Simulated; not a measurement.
**CH6FGaSi: a few steps of dynamics**

What does CH6FGaSi do in its first 20 fs at constant energy, with the temperature set to 1500 K?

Computed with an electronic-structure code, Gaussian basis. Level: revPBE/6-31G*.

**1. Structure used throughout**

An earlier PBE0-D4 in a triple-zeta def2 set relaxation fixed the geometry.

SMILES `F[CH2][GaH][SiH3]`, 10 atoms, charge 0, spin multiplicity 1.

Atoms are counted from 1 here; the program's logs count them from 0.

Bond lengths: F1–C2 1.390 Å, C2–Ga3 1.993 Å, C2–H5 1.097 Å, C2–H6 1.097 Å, Ga3–Si4 2.418 Å, Ga3–H7 1.570 Å, Si4–H8 1.491 Å, Si4–H9 1.491 Å, Si4–H10 1.490 Å. Angles: F1–C2–Ga3 113.0°, F1–C2–H5 108.1°, F1–C2–H6 108.1°, Ga3–C2–H5 110.4°, Ga3–C2–H6 110.4°, H5–C2–H6 106.5°, C2–Ga3–Si4 119.3°, C2–Ga3–H7 119.1°, Si4–Ga3–H7 121.6°, Ga3–Si4–H8 110.3°, Ga3–Si4–H9 110.4°, Ga3–Si4–H10 112.9°, H8–Si4–H9 107.5°, H8–Si4–H10 107.8°, H9–Si4–H10 107.8°.

**2. The run**

Contents of in.yaml:

```yaml
crystal:
  periodic: [false, false, false]
  atoms:
    - {symbol: F, position_ang: [-1.034014, 2.328750, -1.706229]}
    - {symbol: C, position_ang: [-1.117658, 1.285738, -0.791161]}
    - {symbol: Ga, position_ang: [0.624982, 0.365560, -0.496603]}
    - {symbol: Si, position_ang: [0.740107, -1.479880, 1.061673]}
    - {symbol: H, position_ang: [-1.501438, 1.691229, 0.153356]}
    - {symbol: H, position_ang: [-1.869958, 0.574023, -1.153731]}
    - {symbol: H, position_ang: [1.891411, 0.859072, -1.283378]}
    - {symbol: H, position_ang: [1.699937, -1.169759, 2.159268]}
    - {symbol: H, position_ang: [1.225358, -2.710653, 0.375014]}
    - {symbol: H, position_ang: [-0.575628, -1.795379, 1.684591]}
basis:
  gaussian: {orbitals: "6-31G*"}
hamiltonian: {xc: {name: revPBE}}
md: {timestep: 1 fs, n_steps: 20, ensemble: nve, temperature: 1500, initial_velocities: maxwell_boltzmann, seed: 899}
```

Run with:

```console
dft run in.yaml --threads 4 --pin off --events-out ev --progress --plain --max-ram 10444MiB
```

What it wrote:

```text
Functional definition: revPBE
  name "revPBE"
  cite "Zhang & Yang, Phys. Rev. Lett. 80, 890 (1998) doi:10.1103/PhysRevLett.80.890"
  cite "Perdew, Burke & Ernzerhof, Phys. Rev. Lett. 77, 3865 (1996) doi:10.1103/PhysRevLett.77.3865"
  parameter kappa = 1.245
  parameter beta = 0.06672455060314922
  exchange = pbe_x(kappa = kappa, mu = beta*pi^2/3)
  correlation = pbe_c(beta = beta)
1161 factors; their error is unknown
mean field evaluation 1: about -64087.5539 eV, gradient 4.5e1 eV
mean field evaluation 2: about -64082.1148 eV, gradient 7.0e1 eV
mean field evaluation 4: about -64091.6541 eV, gradient 1.7e0 eV
mean field evaluation 8: about -64091.6009 eV, gradient 1.7e-1 eV
mean field evaluation 16: about -64091.6009 eV, gradient 7.7e-6 eV
mean field -64091.60092438 eV, -2355.3228911236 hartree, gradient 7.7e-6 eV, S^2 0.000000; 0 other end points of the search recorded, 0 dependent functions left out
the calculation of the forces begins
reference -64091.60098727 eV, -2355.3228934347 hartree; 33, 33 occupied and 63, 63 virtual orbitals, 1161 factors
md step     0: t =     0.00 fs  T =  1500.0 K  F+E_penalty+E_count = -64091.60092438 eV  E_kin = 1.551120 eV  conserved = -64090.04980439 eV  (27 SCF iters)
these checks for a lower state are left out or cut short: starts, cluster_reference, orbital_swaps, neighbouring_geometries, increment
1161 factors; their error is unknown
mean field -64091.51159380 eV, -2355.3196082854 hartree, gradient 4.9e-6 eV, S^2 0.000000; 0 other end points of the search recorded, 0 dependent functions left out
the calculation of the forces begins
reference -64091.51165676 eV, -2355.3196105990 hartree; 33, 33 occupied and 63, 63 virtual orbitals, 1161 factors
md step     1: t =     1.00 fs  T =  1418.1 K  F+E_penalty+E_count = -64091.51159380 eV  E_kin = 1.466464 eV  conserved = -64090.04513009 eV  (27 SCF iters)
these checks for a lower state are left out or cut short: starts, cluster_reference, orbital_swaps, neighbouring_geometries, increment
1161 factors; their error is unknown
mean field -64091.26375909 eV, -2355.3105005276 hartree, gradient 5.6e-6 eV, S^2 0.000000; 0 other end points of the search recorded, 0 dependent functions left out
the calculation of the forces begins
reference -64091.26382211 eV, -2355.3105028437 hartree; 33, 33 occupied and 63, 63 virtual orbitals, 1161 factors
md step     2: t =     2.00 fs  T =  1185.8 K  F+E_penalty+E_count = -64091.26375909 eV  E_kin = 1.226208 eV  conserved = -64090.03755063 eV  (28 SCF iters)
these checks for a lower state are left out or cut short: starts, cluster_reference, orbital_swaps, neighbouring_geometries, increment
1161 factors; their error is unknown
mean field evaluation 32: about -64091.0204 eV, gradient 2.1e0 eV
mean field -64090.97120314 eV, -2355.2997492947 hartree, gradient 6.0e-6 eV, S^2 0.000000; 0 other end points of the search recorded, 0 dependent functions left out
the calculation of the forces begins
reference -64090.97126630 eV, -2355.2997516161 hartree; 33, 33 occupied and 63, 63 virtual orbitals, 1161 factors
md step     3: t =     3.00 fs  T =   909.0 K  F+E_penalty+E_count = -64090.97120314 eV  E_kin = 0.939940 eV  conserved = -64090.03126283 eV  (30 SCF iters)
these checks for a lower state are left out or cut short: starts, cluster_reference, orbital_swaps, neighbouring_geometries, increment
1161 factors; their error is unknown
mean field -64090.73355130 eV, -2355.2910157510 hartree, gradient 6.1e-6 eV, S^2 0.000000; 0 other end points of the search recorded, 0 dependent functions left out
the calculation of the forces begins
reference -64090.73361466 eV, -2355.2910180792 hartree; 33, 33 occupied and 63, 63 virtual orbitals, 1161 factors
md step     4: t =     4.00 fs  T =   682.8 K  F+E_penalty+E_count = -64090.73355130 eV  E_kin = 0.706042 eV  conserved = -64090.02750977 eV  (29 SCF iters)
these checks for a lower state are left out or cut short: starts, cluster_reference, orbital_swaps, neighbouring_geometries, increment
1161 factors; their error is unknown
mean field -64090.61068592 eV, -2355.2865005314 hartree, gradient 6.0e-6 eV, S^2 0.000000; 0 other end points of the search recorded, 0 dependent functions left out
the calculation of the forces begins
reference -64090.61074941 eV, -2355.2865028646 hartree; 33, 33 occupied and 63, 63 virtual orbitals, 1161 factors
md step     5: t =     5.00 fs  T =   564.5 K  F+E_penalty+E_count = -64090.61068592 eV  E_kin = 0.583701 eV  conserved = -64090.02698527 eV  (30 SCF iters)
these checks for a lower state are left out or cut short: starts, cluster_reference, orbital_swaps, neighbouring_geometries, increment
1161 factors; their error is unknown
mean field -64090.61085821 eV, -2355.2865068628 hartree, gradient 5.5e-6 eV, S^2 0.000000; 0 other end points of the search recorded, 0 dependent functions left out
the calculation of the forces begins
reference -64090.61092174 eV, -2355.2865091976 hartree; 33, 33 occupied and 63, 63 virtual orbitals, 1161 factors
md step     6: t =     6.00 fs  T =   561.7 K  F+E_penalty+E_count = -64090.61085821 eV  E_kin = 0.580858 eV  conserved = -64090.03000006 eV  (29 SCF iters)
these checks for a lower state are left out or cut short: starts, cluster_reference, orbital_swaps, neighbouring_geometries, increment
1161 factors; their error is unknown
mean field evaluation 64: about -64090.6895 eV, gradient 1.1e-3 eV
mean field -64090.68951725 eV, -2355.2893975291 hartree, gradient 5.1e-6 eV, S^2 0.000000; 0 other end points of the search recorded, 0 dependent functions left out
the calculation of the forces begins
reference -64090.68958075 eV, -2355.2893998630 hartree; 33, 33 occupied and 63, 63 virtual orbitals, 1161 factors
md step     7: t =     7.00 fs  T =   633.2 K  F+E_penalty+E_count = -64090.68951725 eV  E_kin = 0.654801 eV  conserved = -64090.03471586 eV  (28 SCF iters)
these checks for a lower state are left out or cut short: starts, cluster_reference, orbital_swaps, neighbouring_geometries, increment
1161 factors; their error is unknown
mean field -64090.78306606 eV, -2355.2928353845 hartree, gradient 4.7e-6 eV, S^2 0.000000; 0 other end points of the search recorded, 0 dependent functions left out
the calculation of the forces begins
reference -64090.78312951 eV, -2355.2928377165 hartree; 33, 33 occupied and 63, 63 virtual orbitals, 1161 factors
md step     8: t =     8.00 fs  T =   722.4 K  F+E_penalty+E_count = -64090.78306606 eV  E_kin = 0.747029 eV  conserved = -64090.03603670 eV  (29 SCF iters)
these checks for a lower state are left out or cut short: starts, cluster_reference, orbital_swaps, neighbouring_geometries, increment
1161 factors; their error is unknown
mean field -64090.87859914 eV, -2355.2963461606 hartree, gradient 4.4e-6 eV, S^2 0.000000; 0 other end points of the search recorded, 0 dependent functions left out
the calculation of the forces begins
reference -64090.87866253 eV, -2355.2963484902 hartree; 33, 33 occupied and 63, 63 virtual orbitals, 1161 factors
md step     9: t =     9.00 fs  T =   816.6 K  F+E_penalty+E_count = -64090.87859914 eV  E_kin = 0.844433 eV  conserved = -64090.03416607 eV  (28 SCF iters)
these checks for a lower state are left out or cut short: starts, cluster_reference, orbital_swaps, neighbouring_geometries, increment
1161 factors; their error is unknown
mean field -64090.99801346 eV, -2355.3007345560 hartree, gradient 4.3e-6 eV, S^2 0.000000; 0 other end points of the search recorded, 0 dependent functions left out
the calculation of the forces begins
reference -64090.99807677 eV, -2355.3007368825 hartree; 33, 33 occupied and 63, 63 virtual orbitals, 1161 factors
md step    10: t =    10.00 fs  T =   927.9 K  F+E_penalty+E_count = -64090.99801346 eV  E_kin = 0.959493 eV  conserved = -64090.03852063 eV  (29 SCF iters)
these checks for a lower state are left out or cut short: starts, cluster_reference, orbital_swaps, neighbouring_geometries, increment
1161 factors; their error is unknown
mean field -64091.08314674 eV, -2355.3038631462 hartree, gradient 2.6e-5 eV, S^2 0.000000; 0 other end points of the search recorded, 0 dependent functions left out
the calculation of the forces begins
reference -64091.08320993 eV, -2355.3038654685 hartree; 33, 33 occupied and 63, 63 virtual orbitals, 1161 factors
md step    11: t =    11.00 fs  T =  1005.7 K  F+E_penalty+E_count = -64091.08314674 eV  E_kin = 1.039963 eV  conserved = -64090.04318347 eV  (28 SCF iters)
these checks for a lower state are left out or cut short: starts, cluster_reference, orbital_swaps, neighbouring_geometries, increment
1161 factors; their error is unknown
mean field evaluation 96: about -64091.1344 eV, gradient 2.4e-2 eV
mean field -64091.07091756 eV, -2355.3034137322 hartree, gradient 2.6e-5 eV, S^2 0.000000; 0 other end points of the search recorded, 0 dependent functions left out
the calculation of the forces begins
reference -64091.07098062 eV, -2355.3034160497 hartree; 33, 33 occupied and 63, 63 virtual orbitals, 1161 factors
md step    12: t =    12.00 fs  T =   998.0 K  F+E_penalty+E_count = -64091.07091756 eV  E_kin = 1.032024 eV  conserved = -64090.03889365 eV  (27 SCF iters)
these checks for a lower state are left out or cut short: starts, cluster_reference, orbital_swaps, neighbouring_geometries, increment
1161 factors; their error is unknown
mean field -64091.01295098 eV, -2355.3012834998 hartree, gradient 2.7e-5 eV, S^2 0.000000; 0 other end points of the search recorded, 0 dependent functions left out
the calculation of the forces begins
reference -64091.01301391 eV, -2355.3012858124 hartree; 33, 33 occupied and 63, 63 virtual orbitals, 1161 factors
md step    13: t =    13.00 fs  T =   946.9 K  F+E_penalty+E_count = -64091.01295098 eV  E_kin = 0.979134 eV  conserved = -64090.03381668 eV  (28 SCF iters)
these checks for a lower state are left out or cut short: starts, cluster_reference, orbital_swaps, neighbouring_geometries, increment
1161 factors; their error is unknown
mean field -64090.97801796 eV, -2355.2999997350 hartree, gradient 4.9e-6 eV, S^2 0.000000; 0 other end points of the search recorded, 0 dependent functions left out
the calculation of the forces begins
reference -64090.97808075 eV, -2355.3000020422 hartree; 33, 33 occupied and 63, 63 virtual orbitals, 1161 factors
md step    14: t =    14.00 fs  T =   912.4 K  F+E_penalty+E_count = -64090.97801796 eV  E_kin = 0.943513 eV  conserved = -64090.03450486 eV  (30 SCF iters)
these checks for a lower state are left out or cut short: starts, cluster_reference, orbital_swaps, neighbouring_geometries, increment
1161 factors; their error is unknown
mean field -64090.95977806 eV, -2355.2993294310 hartree, gradient 5.5e-6 eV, S^2 0.000000; 0 other end points of the search recorded, 0 dependent functions left out
the calculation of the forces begins
reference -64090.95984071 eV, -2355.2993317331 hartree; 33, 33 occupied and 63, 63 virtual orbitals, 1161 factors
md step    15: t =    15.00 fs  T =   892.9 K  F+E_penalty+E_count = -64090.95977806 eV  E_kin = 0.923291 eV  conserved = -64090.03648668 eV  (30 SCF iters)
these checks for a lower state are left out or cut short: starts, cluster_reference, orbital_swaps, neighbouring_geometries, increment
1161 factors; their error is unknown
mean field evaluation 128: about -64090.9274 eV, gradient 5.8e-6 eV
mean field -64090.92739824 eV, -2355.2981394945 hartree, gradient 5.8e-6 eV, S^2 0.000000; 0 other end points of the search recorded, 0 dependent functions left out
the calculation of the forces begins
reference -64090.92746082 eV, -2355.2981417941 hartree; 33, 33 occupied and 63, 63 virtual orbitals, 1161 factors
md step    16: t =    16.00 fs  T =   861.7 K  F+E_penalty+E_count = -64090.92739824 eV  E_kin = 0.891113 eV  conserved = -64090.03628554 eV  (30 SCF iters)
these checks for a lower state are left out or cut short: starts, cluster_reference, orbital_swaps, neighbouring_geometries, increment
1161 factors; their error is unknown
mean field -64090.87497605 eV, -2355.2962130145 hartree, gradient 2.7e-5 eV, S^2 0.000000; 0 other end points of the search recorded, 0 dependent functions left out
the calculation of the forces begins
reference -64090.87503864 eV, -2355.2962153146 hartree; 33, 33 occupied and 63, 63 virtual orbitals, 1161 factors
md step    17: t =    17.00 fs  T =   811.1 K  F+E_penalty+E_count = -64090.87497605 eV  E_kin = 0.838793 eV  conserved = -64090.03618307 eV  (30 SCF iters)
these checks for a lower state are left out or cut short: starts, cluster_reference, orbital_swaps, neighbouring_geometries, increment
1161 factors; their error is unknown
mean field -64090.79733948 eV, -2355.2933599230 hartree, gradient 2.4e-5 eV, S^2 0.000000; 0 other end points of the search recorded, 0 dependent functions left out
the calculation of the forces begins
reference -64090.79740210 eV, -2355.2933622244 hartree; 33, 33 occupied and 63, 63 virtual orbitals, 1161 factors
1161 factors; their error is unknown
mean field evaluation 160: about -64090.7973 eV, gradient 4.6e-4 eV
mean field -64090.79733948 eV, -2355.2933599230 hartree, gradient 2.4e-5 eV, S^2 0.000000; 1 other end points of the search recorded, 0 dependent functions left out
the calculation of the forces begins
reference -64090.79740210 eV, -2355.2933622244 hartree; 33, 33 occupied and 63, 63 virtual orbitals, 1161 factors
md step    18: t =    18.00 fs  T =   734.5 K  F+E_penalty+E_count = -64090.79733948 eV  E_kin = 0.759523 eV  conserved = -64090.03781598 eV  (28 SCF iters)
these checks for a lower state are left out or cut short: starts, cluster_reference, orbital_swaps, neighbouring_geometries, increment
1161 factors; their error is unknown
mean field -64090.67496788 eV, -2355.2888628499 hartree, gradient 2.2e-5 eV, S^2 0.000000; 0 other end points of the search recorded, 0 dependent functions left out
the calculation of the forces begins
reference -64090.67503053 eV, -2355.2888651523 hartree; 33, 33 occupied and 63, 63 virtual orbitals, 1161 factors
md step    19: t =    19.00 fs  T =   617.3 K  F+E_penalty+E_count = -64090.67496788 eV  E_kin = 0.638328 eV  conserved = -64090.03663968 eV  (29 SCF iters)
these checks for a lower state are left out or cut short: starts, cluster_reference, orbital_swaps, neighbouring_geometries, increment
1161 factors; their error is unknown
mean field -64090.53857798 eV, -2355.2838506134 hartree, gradient 1.9e-5 eV, S^2 0.000000; 0 other end points of the search recorded, 0 dependent functions left out
the calculation of the forces begins
reference -64090.53864067 eV, -2355.2838529172 hartree; 33, 33 occupied and 63, 63 virtual orbitals, 1161 factors
1161 factors; their error is unknown
mean field evaluation 192: about -64090.5386 eV, gradient 1.8e-3 eV
mean field -64090.53857798 eV, -2355.2838506134 hartree, gradient 1.9e-5 eV, S^2 0.000000; 1 other end points of the search recorded, 0 dependent functions left out
the calculation of the forces begins
reference -64090.53864067 eV, -2355.2838529172 hartree; 33, 33 occupied and 63, 63 virtual orbitals, 1161 factors
md step    20: t =    20.00 fs  T =   493.0 K  F+E_penalty+E_count = -64090.53857798 eV  E_kin = 0.509786 eV  conserved = -64090.02879223 eV  (28 SCF iters)
Total energy: -64090.53864067 eV, -2355.2838529172 hartree
Atom 0 at    -0.925357     2.423655    -1.687454 Å, force    -0.989489    -1.725060     2.291808 eV/Å
Atom 1 at    -1.208292     1.210868    -0.778034 Å, force     2.693450     1.790889    -0.573249 eV/Å
Atom 2 at     0.595076     0.389335    -0.552306 Å, force     0.310379    -0.601894     0.289584 eV/Å
Atom 3 at     0.787210    -1.578719     1.154145 Å, force     1.321994     0.948417     0.670767 eV/Å
Atom 4 at    -1.583286     1.270486     0.252658 Å, force    -0.444719     1.460290     0.010704 eV/Å
Atom 5 at    -1.831851     0.591320    -1.314948 Å, force    -1.867600    -1.495417    -1.581024 eV/Å
Atom 6 at     1.659101     1.331365    -1.260173 Å, force     0.352491    -0.262898     0.074130 eV/Å
Atom 7 at     1.625317    -0.779390     2.370927 Å, force    -0.835642    -1.104314    -1.330515 eV/Å
Atom 8 at     1.372470    -3.032578     0.926644 Å, force    -0.321352     1.155852     0.073626 eV/Å
Atom 9 at    -0.583824    -1.719896     1.726237 Å, force    -0.219513    -0.165865     0.074169 eV/Å
Dipole moment:    -0.144445    -0.305871     0.073482 e Å
```

It took 22 s on 4 threads of Arm Neoverse V1, shared host.

**3. Frames and traces**

Step by step, with energies from the first frame:

| time (fs) | T (K) | potential (meV) | conserved (meV) | Si4–H8 (Å) |
| --- | --- | --- | --- | --- |
| 0.0 | 1500 | 0.0 | 0.00 | 1.491 |
| 1.0 | 1418 | 89.3 | 4.67 | 1.549 |
| 2.0 | 1186 | 337.2 | 12.25 | 1.603 |
| 3.0 | 909 | 629.7 | 18.54 | 1.644 |
| 4.0 | 683 | 867.4 | 22.29 | 1.670 |
| 5.0 | 564 | 990.2 | 22.82 | 1.677 |
| 6.0 | 562 | 990.1 | 19.80 | 1.666 |
| 7.0 | 633 | 911.4 | 15.09 | 1.636 |
| 8.0 | 722 | 817.9 | 13.77 | 1.591 |
| 9.0 | 817 | 722.3 | 15.64 | 1.535 |
| 10.0 | 928 | 602.9 | 11.28 | 1.475 |
| 11.0 | 1006 | 517.8 | 6.62 | 1.421 |
| 12.0 | 998 | 530.0 | 10.91 | 1.384 |
| 13.0 | 947 | 588.0 | 15.99 | 1.375 |
| 14.0 | 912 | 622.9 | 15.30 | 1.396 |
| 15.0 | 893 | 641.1 | 13.32 | 1.442 |
| 16.0 | 862 | 673.5 | 13.52 | 1.500 |
| 17.0 | 811 | 725.9 | 13.62 | 1.561 |
| 18.0 | 734 | 803.6 | 11.99 | 1.614 |
| 19.0 | 617 | 926.0 | 13.16 | 1.655 |
| 20.0 | 493 | 1062.3 | 21.01 | 1.680 |

Positions (Å) and forces (eV/Å) at 20.0 fs:

```xyz
10

F    -0.925    2.424   -1.687   -0.989   -1.725    2.292
C    -1.208    1.211   -0.778    2.693    1.791   -0.573
Ga    0.595    0.389   -0.552    0.310   -0.602    0.290
Si    0.787   -1.579    1.154    1.322    0.948    0.671
H    -1.583    1.270    0.253   -0.445    1.460    0.011
H    -1.832    0.591   -1.315   -1.868   -1.495   -1.581
H     1.659    1.331   -1.260    0.352   -0.263    0.074
H     1.625   -0.779    2.371   -0.836   -1.104   -1.331
H     1.372   -3.033    0.927   -0.321    1.156    0.074
H    -0.584   -1.720    1.726   -0.220   -0.166    0.074
```

**4. What came out**

```
                              quantity                           value
                                length              20 steps of 1.0 fs
     temperature, first and last frame                     1500, 493 K
              temperature, second half  mean 836 K, from 493 to 1006 K
                swing of the potential                        1062 meV
largest change of the conserved energy                       22.82 meV
                       range of Si4–H8                1.375 to 1.680 Å
```

In words: The temperature starts at 1500 K and ranges from 493 to 1500 K; in so small a system it swings widely. The conserved energy moves by 22.82 meV, 2.1 % of the potential's swing, so the step is short enough for this stretch. Si4–H8 swings most, by 0.30 Å; no bond breaks. A run of 20 fs gives no averages.
